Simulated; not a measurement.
**AlGe (quartet): correlated methods under varied settings at distance Ge1–Al2 = 6.732 Å**

What do other methods and options give for AlGe (quartet) at this geometry, and how long do they take?

The runs use an electronic-structure code, Gaussian basis; the settings change from run to run.

15 further runs of the same task are left out: 13 that didn't finish, 2 set aside as unsound or not needed.

### Step 1. The geometry

The geometry derives from a PBE0/def2-TZVP stationary point (not a proven minimum). One bond is set to the value named and the two fragments are kept rigid. No spin-orbit coupling is included. The filled d shell of Ge may be among the frozen orbitals whatever the setting's name suggests; the logs give the count.

2 atoms, charge 0, spin multiplicity 4.

Atoms are counted from 1 here; the program's logs count them from 0.

No contacts short enough for the rule that draws bonds.

### Step 2. MP2 on ROHF/cc-pVDZ

in.yaml

```yaml
crystal:
  periodic: [false, false, false]
  atoms:
    - {symbol: Ge, position_ang: [0.000000, 0.000000, 0.000000]}
    - {symbol: Al, position_ang: [0.000000, 0.000000, 6.732000]}
basis:
  gaussian: {orbitals: cc-pVDZ}
magnetization: {spin_polarized: false, initial_magnetization: 3}
correlation: {method: mp2, electrons: valence}
scf: {lower_state_search: full}
```

Command:

```sh
$ dft run in.yaml --threads 1 --pin off --events-out ev --progress --plain --max-ram 2393MiB
```

The log of the run, cut to the lines that bear on the results:

```text
Functional definition: HF
  name "HF"
  cite "Fock, Z. Phys. 61, 126 (1930) doi:10.1007/BF01340294"
  parent pbe
[...]
511 factors; integrals over basis functions are off by at most 1.8e-4 eV
[...]
mean field -63053.10365472 eV, -2317.1588203823 hartree, gradient 5.0e-6 eV, S^2 3.750000; 31 other end points of the search recorded, 0 dependent functions left out
[...]
14 core orbitals not correlated: weight in the atoms' cores, before any rotation towards them, 1.000 or more for the frozen orbitals, at most 0.000 for the correlated occupied ones
reference -63053.10365472 eV, -2317.1588203823 hartree; 10, 7 occupied and 21, 24 virtual orbitals, 511 factors
second order -2.39889995 eV of doubles, -0.11235674 eV of singles
Total energy: -63055.61491141 eV, -2317.2511073633 hartree
```

Run time: 14 s. Hardware: 1 thread of Arm Neoverse V1, shared host.

### Step 3. CCSDT on ROHF/STO-3G

in.yaml

```yaml
crystal:
  periodic: [false, false, false]
  atoms:
    - {symbol: Ge, position_ang: [0.000000, 0.000000, 0.000000]}
    - {symbol: Al, position_ang: [0.000000, 0.000000, 6.732000]}
basis:
  gaussian: {orbitals: STO-3G}
magnetization: {spin_polarized: false, initial_magnetization: 3}
correlation: {method: ccsdt, electrons: outside_noble_gas}
```

The command is unchanged.

The log of the run, cut to the lines that bear on the results:

```text
Functional definition: HF
  name "HF"
  cite "Fock, Z. Phys. 61, 126 (1930) doi:10.1007/BF01340294"
  parent pbe
[...]
308 factors; integrals over basis functions are off by at most 3.7e-8 eV
[...]
mean field -62327.53597032 eV, -2290.4946997881 hartree, gradient 1.5e-6 eV, S^2 3.750000; 24 other end points of the search recorded, 0 dependent functions left out
[...]
determinant -62327.53597032 eV, -2290.4946997881 hartree, with singles and doubles -62328.58860764 eV, -2290.5333834959 hartree
determinant -62327.53451848 eV, -2290.4946464339 hartree, with singles and doubles -62328.58715035 eV, -2290.5333299415 hartree
determinant -62327.53394338 eV, -2290.4946252992 hartree, with singles and doubles -62328.58690468 eV, -2290.5333209134 hartree
determinant -62327.53251415 eV, -2290.4945727763 hartree, with singles and doubles -62328.58528669 eV, -2290.5332614534 hartree
[...]
determinant -62327.53451848 eV, -2290.4946464339 hartree, with singles and doubles -62328.58760725 eV, -2290.5333467323 hartree
determinant -62327.53394338 eV, -2290.4946252992 hartree, with singles and doubles -62328.58707567 eV, -2290.5333271973 hartree
determinant -62327.53251415 eV, -2290.4945727763 hartree, with singles and doubles -62328.58577522 eV, -2290.5332794066 hartree
determinant -62327.53251102 eV, -2290.4945726609 hartree, with singles and doubles -62328.58572456 eV, -2290.5332775448 hartree
19 core orbitals not correlated, not the lowest: weight in the atoms' cores, before any rotation towards them, 0.996 or more for the frozen orbitals, at most 0.004 for the correlated occupied ones
reference -62327.53597032 eV, -2290.4946997881 hartree; 5, 2 occupied and 3, 6 virtual orbitals, 308 factors
second order -0.58371848 eV of doubles, -0.00000015 eV of singles
cycle   1  -0.84818458 eV  change   -2.6e-1 eV  update   5.9e-2
[...]
cycle  19  -1.05307486 eV  change    2.0e-7 eV  update   8.0e-7
Total energy: -62328.58904518 eV, -2290.5333995753 hartree
```

Run time: 3.8 s. Hardware: 1 thread of Arm Neoverse V1, shared host.

From the report: correlation -1.0531 eV; T1 0.000; largest double amplitude 0.14.

### Step 4. HF/cc-pVDZ

in.yaml

```yaml
crystal:
  periodic: [false, false, false]
  atoms:
    - {symbol: Ge, position_ang: [0.000000, 0.000000, 0.000000]}
    - {symbol: Al, position_ang: [0.000000, 0.000000, 6.732000]}
basis:
  gaussian: {orbitals: cc-pVDZ}
magnetization: {spin_polarized: false, initial_magnetization: 3}
hamiltonian: {xc: hf, pseudopotentials: {relativity: scalar}}
output: {orbitals: {seedname: orbitals}}
```

Same command.

The log of the run, cut to the lines that bear on the results:

```text
Functional definition: HF
  name "HF"
  cite "Fock, Z. Phys. 61, 126 (1930) doi:10.1007/BF01340294"
  parent pbe
[...]
511 factors; integrals over basis functions are off by at most 1.8e-4 eV
[...]
mean field -63529.64322829 eV, -2334.6713267009 hartree, gradient 9.0e-6 eV, S^2 3.750000; 12 other end points of the search recorded, 0 dependent functions left out
reference -63529.64322829 eV, -2334.6713267009 hartree; 24, 21 occupied and 21, 24 virtual orbitals, 511 factors
Total energy: -63529.64322829 eV, -2334.6713267009 hartree
Relativity: scalar
```

Run time: 4.1 s. Hardware: 1 thread of Arm Neoverse V1, shared host.

### Step 5. MP2 on UHF/cc-pVDZ

in.yaml

```yaml
crystal:
  periodic: [false, false, false]
  atoms:
    - {symbol: Ge, position_ang: [0.000000, 0.000000, 0.000000]}
    - {symbol: Al, position_ang: [0.000000, 0.000000, 6.732000]}
basis:
  gaussian: {orbitals: cc-pVDZ}
magnetization: {spin_polarized: true, initial_magnetization: 3}
correlation: {method: mp2, electrons: outside_noble_gas}
scf: {lower_state_search: full}
output: {forces: true}
```

The command is unchanged.

The log of the run, cut to the lines that bear on the results:

```text
Functional definition: HF
  name "HF"
  cite "Fock, Z. Phys. 61, 126 (1930) doi:10.1007/BF01340294"
  parent pbe
[...]
511 factors; integrals over basis functions are off by at most 1.8e-4 eV
[...]
mean field -63053.28814668 eV, -2317.1656003366 hartree, gradient 9.4e-7 eV, S^2 3.773287; 31 other end points of the search recorded, 0 dependent functions left out
19 core orbitals not correlated: weight in the atoms' cores, before any rotation towards them, 1.000 or more for the frozen orbitals, at most 0.000 for the correlated occupied ones
reference -63053.28814668 eV, -2317.1656003366 hartree; 5, 2 occupied and 21, 24 virtual orbitals, 511 factors
second order -1.92607266 eV of doubles, -0.00000000 eV of singles
[...]
Total energy: -63055.21421934 eV, -2317.2363822014 hartree
Atom 0 at     0.000000     0.000000     0.000000 Å, force    -0.000000    -0.000000     0.012482 eV/Å
Atom 1 at     0.000000     0.000000     6.732000 Å, force     0.000000     0.000000    -0.012482 eV/Å
Dipole moment:     0.000000     0.000000     0.022237 e Å
```

Run time: 10 s. Hardware: 1 thread of Arm Neoverse V1, shared host.

From the report: ⟨S²⟩ of the determinant 3.773 (pure quartet: 3.75).

### Step 6. MRCISD+Q(7,7)/6-31G

in.yaml

```yaml
crystal:
  periodic: [false, false, false]
  atoms:
    - {symbol: Ge, position_ang: [0.000000, 0.000000, 0.000000]}
    - {symbol: Al, position_ang: [0.000000, 0.000000, 6.732000]}
basis:
  gaussian: {orbitals: 6-31G, point_charges: [{charge: 1.00, position_ang: [3.464, -0.589, 0.477]}]}
magnetization: {spin_polarized: false, initial_magnetization: 3}
correlation: {method: fic_mrcisd_q, electrons: outside_noble_gas, active_space: {window: {electrons: 7, orbitals: 7}}}
```

Same command.

The log of the run, cut to the lines that bear on the results:

```text
Functional definition: HF
  name "HF"
  cite "Fock, Z. Phys. 61, 126 (1930) doi:10.1007/BF01340294"
  parent pbe
[...]
388 factors; integrals over basis functions are off by at most 6.1e-4 eV
[...]
mean field -63044.94460416 eV, -2316.8589808045 hartree, gradient 8.3e-6 eV, S^2 3.750000; 20 other end points of the search recorded, 0 dependent functions left out
reference -63044.94460416 eV, -2316.8589808045 hartree; 24, 21 occupied and 18, 21 virtual orbitals, 388 factors
state -63045.60631542 eV, -2316.8832982450 hartree
contracted CI cycle   1: correlation 0.00000000 eV, 0.0000000000 hartree, residual 5.25e0 eV
contracted CI cycle   2: correlation -0.73571966 eV, -0.0270371987 hartree, residual 1.71e0 eV
contracted CI cycle   3: correlation -0.80432932 eV, -0.0295585573 hartree, residual 4.33e-1 eV
contracted CI cycle   4: correlation -0.80950622 eV, -0.0297488049 hartree, residual 1.38e-1 eV
[...]
contracted CI cycle   7: correlation -0.83404857 eV, -0.0306507195 hartree, residual 1.38e-2 eV
contracted CI cycle   8: correlation -0.83405565 eV, -0.0306509797 hartree, residual 9.81e-3 eV
contracted CI cycle   9: correlation -0.83405889 eV, -0.0306510990 hartree, residual 8.47e-3 eV
contracted CI cycle  10: correlation -0.83406058 eV, -0.0306511608 hartree, residual 4.33e-3 eV
contracted CI cycle  11: correlation -0.83406156 eV, -0.0306511969 hartree, residual 4.08e-3 eV
contracted CI cycle  12: correlation -0.83406209 eV, -0.0306512164 hartree, residual 2.78e-3 eV
contracted CI cycle  13: correlation -0.83406222 eV, -0.0306512214 hartree, residual 8.24e-4 eV
state -63045.59276391 eV, -2316.8828002359 hartree; corrected -63046.45791582 eV, -2316.9145939824 hartree
state -63045.59276391 eV, -2316.8828002359 hartree; corrected -63046.45791582 eV, -2316.9145939824 hartree
WARN: the results are in doubt because another end's mean lies 0.014 eV lower, and its corrected mean 0.010 eV higher
Total energy: -63046.45791582 eV, -2316.9145939824 hartree
In doubt: another end's mean lies 0.014 eV lower, and its corrected mean 0.010 eV higher
```

Run time: 12 s. Hardware: 1 thread of Arm Neoverse V1, shared host.

From the report: 441 determinants; active occupations 2.00, 1.91, 1.00, 1.00, 1.00, 0.04, 0.04. Mind the lines of doubt at the end of the log.

### Step 7. NEVPT2(5,4)/cc-pVDZ

in.yaml

```yaml
crystal:
  periodic: [false, false, false]
  atoms:
    - {symbol: Ge, position_ang: [0.000000, 0.000000, 0.000000]}
    - {symbol: Al, position_ang: [0.000000, 0.000000, 6.732000]}
basis:
  gaussian: {orbitals: cc-pVDZ}
magnetization: {spin_polarized: false, initial_magnetization: 3}
correlation: {method: sc_nevpt2, electrons: outside_noble_gas, active_space: {window: {electrons: 5, orbitals: 4}}}
```

Same command.

The log of the run, cut to the lines that bear on the results:

```text
Functional definition: HF
  name "HF"
  cite "Fock, Z. Phys. 61, 126 (1930) doi:10.1007/BF01340294"
  parent pbe
[...]
511 factors; integrals over basis functions are off by at most 1.8e-4 eV
[...]
mean field -63053.10365472 eV, -2317.1588203823 hartree, gradient 5.0e-6 eV, S^2 3.750000; 26 other end points of the search recorded, 0 dependent functions left out
reference -63053.10365472 eV, -2317.1588203823 hartree; 24, 21 occupied and 21, 24 virtual orbitals, 511 factors
state -63053.10365472 eV, -2317.1588203823 hartree
state -63053.10365472 eV, -2317.1588203823 hartree; corrected -63055.07469318 eV, -2317.2312547096 hartree
WARN: 1 active orbitals are nearly empty or full. The corrections depend on them more than the energy does, and are more stable in an active space without them
Total energy: -63055.07469318 eV, -2317.2312547096 hartree
```

Run time: 20 s. Hardware: 1 thread of Arm Neoverse V1, shared host.

From the report: 2 determinants; active occupations 2.00, 1.00, 1.00, 1.00. The report marks this result as in doubt.

### Step 8. NEVPT4(SD)(7,6)/STO-3G

in.yaml

```yaml
crystal:
  periodic: [false, false, false]
  atoms:
    - {symbol: Ge, position_ang: [0.000000, 0.000000, 0.000000]}
    - {symbol: Al, position_ang: [0.000000, 0.000000, 6.732000]}
basis:
  gaussian: {orbitals: STO-3G}
magnetization: {spin_polarized: false, initial_magnetization: 3}
correlation: {method: fic_nevpt4_sd, electrons: valence, active_space: {window: {electrons: 7, orbitals: 6}, states: [{multiplicity: 4, weights: [0.5, 1, 0.5]}]}}
```

Launched as before.

The log of the run, cut to the lines that bear on the results:

```text
Functional definition: HF
  name "HF"
  cite "Fock, Z. Phys. 61, 126 (1930) doi:10.1007/BF01340294"
  parent pbe
[...]
308 factors; integrals over basis functions are off by at most 3.7e-8 eV
[...]
mean field -62327.53597032 eV, -2290.4946997881 hartree, gradient 1.5e-6 eV, S^2 3.750000; 23 other end points of the search recorded, 0 dependent functions left out
reference -62327.53597032 eV, -2290.4946997881 hartree; 24, 21 occupied and 3, 6 virtual orbitals, 308 factors
state -62327.89184915 eV, -2290.5077780938 hartree
state -62327.89150097 eV, -2290.5077652985 hartree
state -62327.88990105 eV, -2290.5077065025 hartree
state -62327.89184915 eV, -2290.5077780938 hartree; corrected -62328.46705189 eV, -2290.5289164045 hartree
state -62327.89150097 eV, -2290.5077652985 hartree; corrected -62328.46673307 eV, -2290.5289046884 hartree
state -62327.88990105 eV, -2290.5077065025 hartree; corrected -62328.46519979 eV, -2290.5288483413 hartree
state -62327.90133789 eV, -2290.5081267987 hartree
state -62327.90107696 eV, -2290.5081172096 hartree
state -62323.22940714 eV, -2290.3364365104 hartree
state -62327.90133789 eV, -2290.5081267987 hartree; corrected -62328.45795784 eV, -2290.5285822043 hartree
state -62327.90107696 eV, -2290.5081172096 hartree; corrected -62328.45773012 eV, -2290.5285738358 hartree
state -62323.22940714 eV, -2290.3364365104 hartree; corrected -62323.52803808 eV, -2290.3474109950 hartree
state -62327.89184915 eV, -2290.5077780938 hartree; corrected -62328.46705189 eV, -2290.5289164045 hartree
state -62327.89150097 eV, -2290.5077652985 hartree; corrected -62328.46673307 eV, -2290.5289046884 hartree
state -62327.88990105 eV, -2290.5077065025 hartree; corrected -62328.46519979 eV, -2290.5288483413 hartree
Total energy: -62328.46642946 eV, -2290.5288935306 hartree
```

It took 4.5 s on 1 thread of Arm Neoverse V1, shared host.

From the report: 90 determinants; active occupations (of the averaged states) 2.00, 1.96, 1.00, 0.76, 0.76, 0.52.

### Step 9. MRCISD+Q(3,4)/6-31G

in.yaml

```yaml
crystal:
  periodic: [false, false, false]
  atoms:
    - {symbol: Ge, position_ang: [0.000000, 0.000000, 0.000000]}
    - {symbol: Al, position_ang: [0.000000, 0.000000, 6.732000]}
basis:
  gaussian: {orbitals: 6-31G}
magnetization: {spin_polarized: false, initial_magnetization: 3}
correlation: {method: fic_mrcisd_q, electrons: valence, active_space: {window: {electrons: 3, orbitals: 4}, states: [{multiplicity: 4, weights: [0.5, 1, 0.5, 1]}], root: 2}}
```

Same command.

The log of the run, cut to the lines that bear on the results:

```text
Functional definition: HF
  name "HF"
  cite "Fock, Z. Phys. 61, 126 (1930) doi:10.1007/BF01340294"
  parent pbe
[...]
631 factors; integrals over basis functions are off by at most 1.4e-7 eV
[...]
mean field -63044.52272046 eV, -2316.8434768647 hartree, gradient 1.7e-6 eV, S^2 3.750000; 25 other end points of the search recorded, 0 dependent functions left out
reference -63044.52272046 eV, -2316.8434768647 hartree; 24, 21 occupied and 18, 21 virtual orbitals, 631 factors
state -63044.39596270 eV, -2316.8388186027 hartree
state -63044.39241391 eV, -2316.8386881872 hartree
state -63044.37921151 eV, -2316.8382030079 hartree
state -63041.61065113 eV, -2316.7364602907 hartree
contracted CI cycle   1: correlation 0.00000000 eV, 0.0000000000 hartree, residual 3.38e1 eV
contracted CI cycle   2: correlation -4.90670313 eV, -0.1803180142 hartree, residual 3.80e0 eV
[...]
contracted CI cycle   6: correlation -5.39887185 eV, -0.1984048811 hartree, residual 8.29e-2 eV
contracted CI cycle   7: correlation -5.39904576 eV, -0.1984112720 hartree, residual 3.24e-2 eV
contracted CI cycle   8: correlation -5.39906918 eV, -0.1984121326 hartree, residual 1.39e-2 eV
contracted CI cycle   9: correlation -5.39907388 eV, -0.1984123056 hartree, residual 5.36e-3 eV
contracted CI cycle  10: correlation -5.39907455 eV, -0.1984123301 hartree, residual 1.78e-3 eV
contracted CI cycle  11: correlation -5.39907461 eV, -0.1984123324 hartree, residual 5.44e-4 eV
contracted CI cycle  12: correlation -5.39907462 eV, -0.1984123327 hartree, residual 2.13e-4 eV
state -63041.61065113 eV, -2316.7364602907 hartree; corrected -63047.52829239 eV, -2316.9539295957 hartree
an earlier search ended where averaged states of different weights were degenerate, so these states were given the mean of their weights and the orbitals were optimised with it; in the result, neighbours among these states lie up to 3.5e-3 eV apart
Total energy: -63049.81613752 eV, -2317.0380063535 hartree
```

It took 15 s on 1 thread of Arm Neoverse V1, shared host.


### Step 10. CASSCF(5,6)/cc-pVDZ

in.yaml

```yaml
crystal:
  periodic: [false, false, false]
  atoms:
    - {symbol: Ge, position_ang: [0.000000, 0.000000, 0.000000]}
    - {symbol: Al, position_ang: [0.000000, 0.000000, 6.732000]}
basis:
  gaussian: {orbitals: cc-pVDZ}
magnetization: {spin_polarized: false, initial_magnetization: 3}
correlation: {active_space: {window: {electrons: 5, orbitals: 6}}}
```

Same command.

The log of the run, cut to the lines that bear on the results:

```text
Functional definition: HF
  name "HF"
  cite "Fock, Z. Phys. 61, 126 (1930) doi:10.1007/BF01340294"
  parent pbe
[...]
511 factors; integrals over basis functions are off by at most 1.8e-4 eV
[...]
mean field -63053.10365472 eV, -2317.1588203823 hartree, gradient 5.0e-6 eV, S^2 3.750000; 26 other end points of the search recorded, 0 dependent functions left out
reference -63053.10365472 eV, -2317.1588203823 hartree; 24, 21 occupied and 21, 24 virtual orbitals, 511 factors
state -63053.75708512 eV, -2317.1828335065 hartree
Total energy: -63053.75708512 eV, -2317.1828335065 hartree
```

Run time: 64 s. Hardware: 1 thread of Arm Neoverse V1, shared host.

From the report: 90 determinants; active occupations 1.91, 1.00, 1.00, 1.00, 0.05, 0.04.

### Step 11. All runs side by side

Where basis and cores are those of an earlier FCI/cc-pVDZ run (-63056.1516 eV), and the state is the same kind, the miss against it is given. † marks a result that the program doubts.

| level | correlated | functions | energy (eV) | from FCI (meV) | time |
| --- | --- | --- | --- | --- | --- |
| MP2 on ROHF/cc-pVDZ | valence | 45 | -63055.6149 |  | 14 s |
| CCSDT on ROHF/STO-3G | outside noble gas | 27 | -62328.5890 |  | 3.8 s |
| HF/cc-pVDZ (relativity set) |  | 45 | -63529.6432 |  | 4.1 s |
| MP2 on UHF/cc-pVDZ | outside noble gas | 45 | -63055.2142 | 937.4 | 10 s |
| MRCISD+Q(7,7)/6-31G (beside a point charge) † | outside noble gas | 42 | -63046.4579 |  | 12 s |
| NEVPT2(5,4)/cc-pVDZ † | outside noble gas | 45 | -63055.0747 | 1076.9 | 20 s |
| NEVPT4(SD)(7,6)/STO-3G (mean of several states) | valence | 27 | -62328.4664 |  | 4.5 s |
| MRCISD+Q(3,4)/6-31G (excited root 2 of an average) | valence | 42 | -63049.8161 |  | 15 s |
| CASSCF(5,6)/cc-pVDZ |  | 45 | -63053.7571 | 2394.5 | 64 s |

### Step 12. Results

| quantity | value |
| --- | --- |
| runs | 9 |
| quickest | CCSDT on ROHF/STO-3G, 3.8 s |
| slowest | CASSCF(5,6)/cc-pVDZ, 64 s |

What this shows: Total energies in different bases, with other cores or another treatment of relativity can't be set against each other. CASSCF(5,6)/cc-pVDZ took 17 times as long as CCSDT on ROHF/STO-3G; the jobs differ in more than the method. Among the correlated runs with a miss given, it spans +937 to +1077 meV. Hartree-Fock, CASSCF and CASCI lack dynamic correlation by design.
